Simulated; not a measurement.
**Ge2H5Cl: single points with varied inputs**

How do the results and run time of Ge2H5Cl respond when the settings are drawn wide?

Method: the settings change from run to run; program: unnamed code, Gaussian basis.

## 1. The geometry

The structure was relaxed beforehand with PBE0-D4 in a triple-zeta def2 set.

SMILES `[Cl][GeH2][GeH3]`, 8 atoms, charge 0, spin multiplicity 1.

Atoms are counted from 1 here; the program's logs count them from 0.

Bond lengths: Cl1–Ge2 2.167 Å, Ge2–Ge3 2.422 Å, Ge2–H4 1.537 Å, Ge2–H5 1.537 Å, Ge3–H6 1.534 Å, Ge3–H7 1.537 Å, Ge3–H8 1.534 Å. Angles: Cl1–Ge2–Ge3 106.9°, Cl1–Ge2–H4 106.1°, Cl1–Ge2–H5 106.1°, Ge3–Ge2–H4 113.6°, Ge3–Ge2–H5 113.6°, H4–Ge2–H5 109.9°, Ge2–Ge3–H6 109.1°, Ge2–Ge3–H7 109.7°, Ge2–Ge3–H8 109.1°, H6–Ge3–H7 109.5°, H6–Ge3–H8 109.9°, H7–Ge3–H8 109.5°.

As a file:

```
atom    x (Å)    y (Å)    z (Å)
 Cl1  -2.3346   1.2561  -0.1688
 Ge2  -0.4063   0.6078  -0.9147
 Ge3   0.6271  -0.6975   0.8445
  H4  -0.6919  -0.1983  -2.1918
  H5   0.3677   1.8883  -1.2660
  H6   0.7944   0.1817   2.0904
  H7   2.0049  -1.1962   0.3797
  H8  -0.2690  -1.8990   1.1710
```

## 2. B3LYP5/x2c-TZVPPall

Input file in.yaml:

```yaml
crystal:
  periodic: [false, false, false]
  atoms:
    - {symbol: Cl, position_ang: [-2.334580, 1.256070, -0.168812]}
    - {symbol: Ge, position_ang: [-0.406287, 0.607762, -0.914672]}
    - {symbol: Ge, position_ang: [0.627055, -0.697493, 0.844548]}
    - {symbol: H, position_ang: [-0.691863, -0.198302, -2.191816]}
    - {symbol: H, position_ang: [0.367737, 1.888317, -1.266031]}
    - {symbol: H, position_ang: [0.794350, 0.181718, 2.090378]}
    - {symbol: H, position_ang: [2.004916, -1.196214, 0.379688]}
    - {symbol: H, position_ang: [-0.269027, -1.898959, 1.171015]}
basis:
  gaussian: {orbitals: x2c-TZVPPall}
hamiltonian: {xc: {name: B3LYP5}}
```

Started as:

```console
> dft run in.yaml --threads 4 --pin off --events-out ev --progress --plain --max-ram 10444MiB
```

Log:

```text
Functional definition: B3LYP5
  name "B3LYP5"
  cite "Stephens, Devlin, Chabalowski & Frisch, J. Phys. Chem. 98, 11623 (1994) doi:10.1021/j100096a001"
  cite "Becke, Phys. Rev. A 38, 3098 (1988) doi:10.1103/PhysRevA.38.3098"
  cite "Lee, Yang & Parr, Phys. Rev. B 37, 785 (1988) doi:10.1103/PhysRevB.37.785"
  cite "Vosko, Wilk & Nusair, Can. J. Phys. 58, 1200 (1980) doi:10.1139/p80-159"
  parameter a0 = 0.2
  parameter ax = 0.72
  parameter ac = 0.81
  exchange = (1 - a0 - ax)*slater_x + ax*b88_x + a0*exact_x
  correlation = (1 - ac)*vwn5_c + ac*lyp_c
1426 factors; their error is unknown
mean field evaluation 1: about -126860.2720 eV, gradient 2.9e1 eV
mean field evaluation 2: about -126860.3187 eV, gradient 3.3e1 eV
mean field evaluation 4: about -126861.2119 eV, gradient 1.1e0 eV
mean field evaluation 8: about -126861.4626 eV, gradient 1.7e-1 eV
mean field evaluation 16: about -126861.4626 eV, gradient 3.6e-5 eV
mean field -126861.46259399 eV, -4662.0727605413 hartree, gradient 3.6e-5 eV, S^2 0.000000; 0 other end points of the search recorded, 0 dependent functions left out
reference -126861.46286852 eV, -4662.0727706302 hartree; 43, 43 occupied and 165, 165 virtual orbitals, 1426 factors
Total energy: -126861.46286852 eV, -4662.0727706302 hartree
Relativity: scalar
```

Wall time 2.7 s (4 threads of Arm Neoverse V1, shared host); peak memory 0.55 GiB.

## 3. wB97X-V/cc-pVDZ

in.yaml, as its differences from that of step 2:

```diff
@@ -12,3 +12,4 @@
 basis:
-  gaussian: {orbitals: x2c-TZVPPall}
-hamiltonian: {xc: {name: B3LYP5}}
+  gaussian: {orbitals: cc-pVDZ}
+hamiltonian: {xc: {name: wB97X-V}}
+output: {forces: true}
```

Launched as before.

Log:

```text
Functional definition: wB97X-V
  name "wB97X-V"
  cite "Mardirossian & Head-Gordon, Phys. Chem. Chem. Phys. 16, 9904 (2014) doi:10.1039/C3CP54374A"
  cite "Becke, J. Chem. Phys. 107, 8554 (1997) doi:10.1063/1.475007"
  cite "Vydrov & Van Voorhis, J. Chem. Phys. 133, 244103 (2010) doi:10.1063/1.3521275"
  parameter omega = 0.3/bohr
  parameter cx = 0.167
  parameter cx1 = 0.603
  parameter cx2 = 1.194
  parameter css0 = 0.556
  parameter css1 = -0.257
  parameter cos0 = 1.219
  parameter cos1 = -1.850
  parameter b = 6.0
  parameter c = 0.01
  exchange = spin_sum(e_x_unif_sr(omega)*poly(b97_u_x, 1 - cx, cx1, cx2)) + cx*exact_x_sr(omega) + exact_x_lr(omega)
  correlation = spin_sum(e_c_pw_same_spin*poly(b97_u_same, css0, css1))
      + integral(e_c_pw_opposite_spin*poly(b97_u_opposite, cos0, cos1)) + vv10(b, c)
1062 factors; integrals over basis functions are off by at most 9.5e-4 eV
299 factors; integrals over basis functions are off by at most 5.0e-6 eV
mean field evaluation 1: about -125627.0965 eV, gradient 1.5e1 eV
mean field evaluation 2: about -125627.6252 eV, gradient 9.3e0 eV
mean field evaluation 4: about -125627.8601 eV, gradient 2.1e-1 eV
mean field evaluation 8: about -125627.8913 eV, gradient 2.6e-3 eV
mean field -125627.89129234 eV, -4616.7398513504 hartree, gradient 4.3e-5 eV, S^2 0.000000; 0 other end points of the search recorded, 0 dependent functions left out
the calculation of the forces begins
reference -125627.89129052 eV, -4616.7398512835 hartree; 43, 43 occupied and 54, 54 virtual orbitals, 1062 factors
Total energy: -125627.89129052 eV, -4616.7398512835 hartree
Atom 0 at    -2.334580     1.256070    -0.168812 Å, force    -0.203264     0.065732     0.084770 eV/Å
Atom 1 at    -0.406287     0.607762    -0.914672 Å, force     0.229909    -0.087616    -0.065660 eV/Å
Atom 2 at     0.627055    -0.697493     0.844548 Å, force    -0.024553     0.030711    -0.041161 eV/Å
Atom 3 at    -0.691863    -0.198302    -2.191816 Å, force     0.000467    -0.000508     0.008515 eV/Å
Atom 4 at     0.367737     1.888317    -1.266031 Å, force    -0.001914    -0.005407     0.006226 eV/Å
Atom 5 at     0.794350     0.181718     2.090378 Å, force     0.000669     0.014448     0.013991 eV/Å
Atom 6 at     2.004916    -1.196214     0.379688 Å, force     0.012623    -0.002898    -0.007790 eV/Å
Atom 7 at    -0.269027    -1.898959     1.171015 Å, force    -0.013936    -0.014461     0.001108 eV/Å
Dipole moment:     0.434453    -0.184796    -0.080779 e Å
```

It took 4.7 s on 4 threads of Arm Neoverse V1, shared host; peak memory 0.34 GiB.

Largest force 0.255 eV/Å, dipole 2.30 D.

## 4. HSE06/def2-TZVP

Options: relativity set to none.

in.yaml, as its differences from that of step 3:

```diff
@@ -12,4 +12,3 @@
 basis:
-  gaussian: {orbitals: cc-pVDZ}
-hamiltonian: {xc: {name: wB97X-V}}
-output: {forces: true}
+  gaussian: {orbitals: def2-TZVP}
+hamiltonian: {xc: {name: HSE06}, pseudopotentials: {relativity: none}}
```

Launched as before.

Log:

```text
Functional definition: HSE06
  name "HSE06"
  cite "Heyd, Scuseria & Ernzerhof, J. Chem. Phys. 118, 8207 (2003) doi:10.1063/1.1564060"
  cite "Krukau, Vydrov, Izmaylov & Scuseria, J. Chem. Phys. 125, 224106 (2006) doi:10.1063/1.2404663"
  cite "Heyd & Scuseria, J. Chem. Phys. 120, 7274 (2004) doi:10.1063/1.1668634"
  cite "Ernzerhof & Perdew, J. Chem. Phys. 109, 3313 (1998) doi:10.1063/1.476928"
  cite "Perdew, Burke & Ernzerhof, Phys. Rev. Lett. 77, 3865 (1996) doi:10.1103/PhysRevLett.77.3865"
  parent pbe
  parameter a = 0.25
  parameter omega = 0.11/bohr
  # The whole range is PBE's own exchange, as in plane waves. The composition of these papers is wPBEh.
  exchange = pbe_x - a*pbe_x_sr(omega) + a*exact_x_sr(omega)
  correlation = pbe_c
1290 factors; their error is unknown
82 factors; integrals over basis functions are off by at most 4.6e-7 eV
mean field evaluation 1: about -125622.2549 eV, gradient 2.4e1 eV
mean field evaluation 2: about -125622.3495 eV, gradient 2.6e1 eV
mean field evaluation 4: about -125622.9571 eV, gradient 9.3e-1 eV
mean field evaluation 8: about -125623.5366 eV, gradient 1.8e-1 eV
mean field -125623.53663099 eV, -4616.5798204974 hartree, gradient 7.8e-5 eV, S^2 0.000000; 0 other end points of the search recorded, 0 dependent functions left out
reference -125623.53667500 eV, -4616.5798221147 hartree; 43, 43 occupied and 120, 120 virtual orbitals, 1290 factors
Total energy: -125623.53667500 eV, -4616.5798221147 hartree
```

It took 1.9 s on 4 threads of Arm Neoverse V1, shared host; peak memory 0.4 GiB.

## 5. RPA/aug-pcseg-2

Options: atoms shaken by 0.15 Å, density fitting with cc-pVTZ-jkfit.

Input file in.yaml:

```yaml
crystal:
  periodic: [false, false, false]
  atoms:
    - {symbol: Cl, position_ang: [-2.368399, 1.176507, -0.307146]}
    - {symbol: Ge, position_ang: [-0.355578, 0.525980, -1.110835]}
    - {symbol: Ge, position_ang: [0.744861, -0.543629, 0.949129]}
    - {symbol: H, position_ang: [-0.779083, -0.392808, -2.043826]}
    - {symbol: H, position_ang: [0.108692, 2.066178, -1.114922]}
    - {symbol: H, position_ang: [0.814016, 0.114431, 2.151610]}
    - {symbol: H, position_ang: [1.835280, -1.584150, 0.195839]}
    - {symbol: H, position_ang: [-0.291565, -1.771983, 1.134381]}
basis:
  gaussian: {orbitals: aug-pcseg-2, fitting: {mean_field: cc-pVTZ-jkfit}}
hamiltonian: {xc: {name: HF}}
correlation: {method: rpa}
```

Launched as before.

Log:

```text
Functional definition: HF
  name "HF"
  cite "Fock, Z. Phys. 61, 126 (1930) doi:10.1007/BF01340294"
  parent pbe
  exchange = exact_x
  correlation = 0
685 factors; integrals over basis functions are off by at most 9.4e-1 eV
mean field evaluation 1: about -125528.9424 eV, gradient 1.8e1 eV
mean field evaluation 2: about -125530.2370 eV, gradient 7.7e0 eV
mean field evaluation 4: about -125530.4245 eV, gradient 5.1e-1 eV
mean field -125530.42518314 eV, -4613.1580379022 hartree, gradient 1.9e-6 eV, S^2 0.000000; 0 other end points of the search recorded, 0 dependent functions left out
23 core orbitals not correlated: weight in the atoms' cores, before any rotation towards them, 1.000 or more for the frozen orbitals, at most 0.000 for the correlated occupied ones
reference -125530.42518314 eV, -4613.1580379022 hartree; 20, 20 occupied and 240, 240 virtual orbitals, 685 factors
Total energy: -125549.80809928 eV, -4613.8703469320 hartree
```

Run time: 3.1 s. Hardware: 4 threads of Arm Neoverse V1, shared host; peak memory 0.56 GiB.

## 6. LC-wPBE/def2-TZVPD

This run has atoms shaken by 0.03 Å.

Input file in.yaml:

```yaml
crystal:
  periodic: [false, false, false]
  atoms:
    - {symbol: Cl, position_ang: [-2.271263, 1.207676, -0.181719]}
    - {symbol: Ge, position_ang: [-0.411528, 0.561567, -0.941749]}
    - {symbol: Ge, position_ang: [0.595834, -0.739666, 0.836831]}
    - {symbol: H, position_ang: [-0.688918, -0.189097, -2.194621]}
    - {symbol: H, position_ang: [0.322188, 1.870147, -1.251276]}
    - {symbol: H, position_ang: [0.815771, 0.244372, 2.097213]}
    - {symbol: H, position_ang: [2.013417, -1.139825, 0.346952]}
    - {symbol: H, position_ang: [-0.323156, -1.903604, 1.196862]}
basis:
  gaussian: {orbitals: def2-TZVPD}
hamiltonian: {xc: {name: LC-wPBE}}
```

The command is unchanged.

Log:

```text
Functional definition: LC-wPBE
  name "LC-wPBE"
  cite "Vydrov & Scuseria, J. Chem. Phys. 125, 234109 (2006) doi:10.1063/1.2409292"
  cite "Heyd & Scuseria, J. Chem. Phys. 120, 7274 (2004) doi:10.1063/1.1668634"
  cite "Ernzerhof & Perdew, J. Chem. Phys. 109, 3313 (1998) doi:10.1063/1.476928"
  cite "Perdew, Burke & Ernzerhof, Phys. Rev. Lett. 77, 3865 (1996) doi:10.1103/PhysRevLett.77.3865"
  parent pbe
  parameter omega = 0.4/bohr
  exchange = pbe_x_sr(omega) + exact_x_lr(omega)
  correlation = pbe_c
1281 factors; their error is unknown
503 factors; integrals over basis functions are off by at most 2.5e-5 eV
mean field evaluation 1: about -125622.7828 eV, gradient 3.1e1 eV
mean field evaluation 2: about -125623.3003 eV, gradient 3.1e1 eV
mean field evaluation 4: about -125624.0285 eV, gradient 1.2e0 eV
mean field evaluation 8: about -125624.0190 eV, gradient 7.8e-2 eV
mean field -125624.01898721 eV, -4616.5975467616 hartree, gradient 6.6e-5 eV, S^2 0.000000; 0 other end points of the search recorded, 0 dependent functions left out
reference -125624.01898722 eV, -4616.5975467620 hartree; 43, 43 occupied and 156, 156 virtual orbitals, 1281 factors
Total energy: -125624.01898722 eV, -4616.5975467620 hartree
```

Run time: 2.7 s. Hardware: 4 threads of Arm Neoverse V1, shared host; peak memory 0.45 GiB.

[end of part 1 of 2]
